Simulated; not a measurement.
# P2C: what a guessed cell relaxes into

Aim: relax a trial structure of P2C and see where it ends.

Program: an electronic-structure code. Level of theory: DFT PBE, scalar-relativistic, plane waves, PAW. These are calculated values, not measurements.

## (1) The starting structure

It takes space group P6_3/mmc (No. 194, hexagonal). The conventional cell has a = 2.967 Å, b = 2.967 Å, c = 12.396 Å, α = 90.00°, β = 90.00°, γ = 120.00°. P (site symmetry 3m) is surrounded by 3 C at 2.26 Å. C (site symmetry -6m2) is surrounded by 6 P at 2.26 Å.

Coordinates:

```
P C
1.0
     2.96687    0.00000    0.00000
    -1.48343    2.56938    0.00000
     0.00000    0.00000   12.39616
P C
4 2
Direct
  0.33333 0.66667 0.36895
  0.66667 0.33333 0.63105
  0.66667 0.33333 0.86895
  0.33333 0.66667 0.13105
  0.00000 0.00000 0.25000
  0.00000 0.00000 0.75000
```

A structure generator made this guess: species swapped into a database cell of MoSe2 (P6_3/mmc, No. 194), with C on the Mo sites and P on the Se sites. Lengths come from tabulated atomic sizes and are only a guess.

## (2) Probe: one point on a coarse mesh

Input file input.yaml:

```yaml
crystal:
  lattice:
    - [2.9668692, 0.0, 0.0]
    - [-1.4834346, 2.56938409, 0.0]
    - [0.0, 0.0, 12.39616375]
  atoms:
    - { symbol: P, position: [0.33333333, 0.66666667, 0.36895025] }
    - { symbol: P, position: [0.66666667, 0.33333333, 0.63104975] }
    - { symbol: P, position: [0.66666667, 0.33333333, 0.86895025] }
    - { symbol: P, position: [0.33333333, 0.66666667, 0.13104975] }
    - { symbol: C, position: [0.0, 0.0, 0.25] }
    - { symbol: C, position: [0.0, 0.0, 0.75] }
basis:
  ecutwfc: 420
kpoints:
  mp_grid: { grid: [6, 6, 2] }
hamiltonian:
  xc: pbe
scf:
  occupations: { method: gaussian, width: 0.1 }
  lower_state_search: "off"
output:
  forces: true
  stress: true
  eigenvalues: true
```

Command:

```console
$ dft run input.yaml --threads 1 --pin off --max-ram 2560MiB --backend cpu --events-out ev --progress --plain --runs-dir out
```

What it wrote, cut to the lines that bear on the results:

```text
[...]
SCF converged after 8 iterations
Free energy (F): -3515.200033 eV
[...]
E sigma→0 (E₀):  -3515.195038 eV
Entropy (-TS):   -0.009991 eV (-1.665 meV/atom)
Fermi energy:    7.193386 eV
[...]
--- Forces (eV/Å), atoms counted from 1 ---
  atom   1  P      0.00000000    -0.00000000    -2.38287842
  atom   2  P     -0.00000000     0.00000000     2.38287842
  atom   3  P      0.00000000     0.00000000    -2.38287842
  atom   4  P     -0.00000000    -0.00000000     2.38287842
  atom   5  C     -0.00000000     0.00000000    -0.00000000
  atom   6  C      0.00000000    -0.00000000     0.00000000
[...]
--- Stress (GPa, compression-positive) ---
      -13.284353      -0.000000       0.000000
        0.000000     -13.284353      -0.000000
        0.000000      -0.000000     -29.548694
  P = ⅓ Tr σ = -18.7058 GPa (-187.058 kbar)
--- Band table (eV; the first three rows and the last of 14) ---
  k-point 0: bands = ["-8.4079", "-8.3115", "-5.5830", "-5.1388", "-1.1880", "0.2258", "3.0405", "5.4371", "7.3932", "7.3932", "7.3941", "7.3941", "8.7625", "10.5989", "11.2808", "11.2808", "11.3948", "11.3948", "11.7091", "11.7091"]
[...]
```

Run time: 2.4 s. Hardware: 1 thread of Intel Xeon at 2.70GHz, shared host; peak memory 0.35 GiB.

From the probe: pressure -18.7 GPa, largest force 2.38 eV/Å, gap on this mesh none (metal). A guess like this is first relaxed loosely on the coarse mesh.

## (3) Spin check on a coarse mesh

Changes to input.yaml since step 2:

```diff
@@ -10,4 +10,4 @@
     - { symbol: P, position: [0.33333333, 0.66666667, 0.13104975] }
-    - { symbol: C, position: [0.0, 0.0, 0.25] }
-    - { symbol: C, position: [0.0, 0.0, 0.75] }
+    - { symbol: C, position: [0.0, 0.0, 0.25], spin: 1.0 }
+    - { symbol: C, position: [0.0, 0.0, 0.75], spin: 1.0 }
 basis:
@@ -25 +25,4 @@
   eigenvalues: true
+  populations: true
+magnetization:
+  spin_polarized: true
```

Command:

```console
$ dft run input.yaml --threads 1 --pin off --max-ram 2560MiB --backend cpu --events-out ev --progress --plain --runs-dir out
```

What it wrote, cut to the lines that bear on the results:

```text
[...]
SCF converged after 17 iterations
Magnetization: -0.0000 μB (14.0000 up, 14.0000 down)
Absolute magnetization: 0.0000 μB (∫|ρ↑−ρ↓|, with the PAW one-centre terms)
Spin contamination: 0.0000 ħ² per cell (⟨S²⟩ above its minimum at these occupations)
[...]
--- Löwdin populations: 6 sites ---
  site symbol       q [e]    m [muB]
     0      P      4.6244    -0.0000
     1      P      4.6244    -0.0000
     2      P      4.6244    -0.0000
     3      P      4.6244    -0.0000
     4      C      4.5796    -0.0000
     5      C      4.5796    -0.0000
  spilling = 0.012264 (of n_electrons = 28.000000)
```

Run time: 9.2 s. Hardware: 1 thread of Intel Xeon at 2.70GHz, shared host; peak memory 0.38 GiB.

Per atom:

```csv
atom,Löwdin electrons
P1,4.62
P2,4.62
P3,4.62
P4,4.62
C5,4.58
C6,4.58
```

The Löwdin counts miss 0.34 of the 28 electrons, which the atomic orbitals do not span, so they are no charges.

The same cell is solved with trial moments on C. The largest site moment that stays is 0.00 μB and the cell's total 0.00 μB. The workflow keeps spin only above 0.25 μB on a site, so the next run goes without spin.

(Continued in part 2 of 4.)
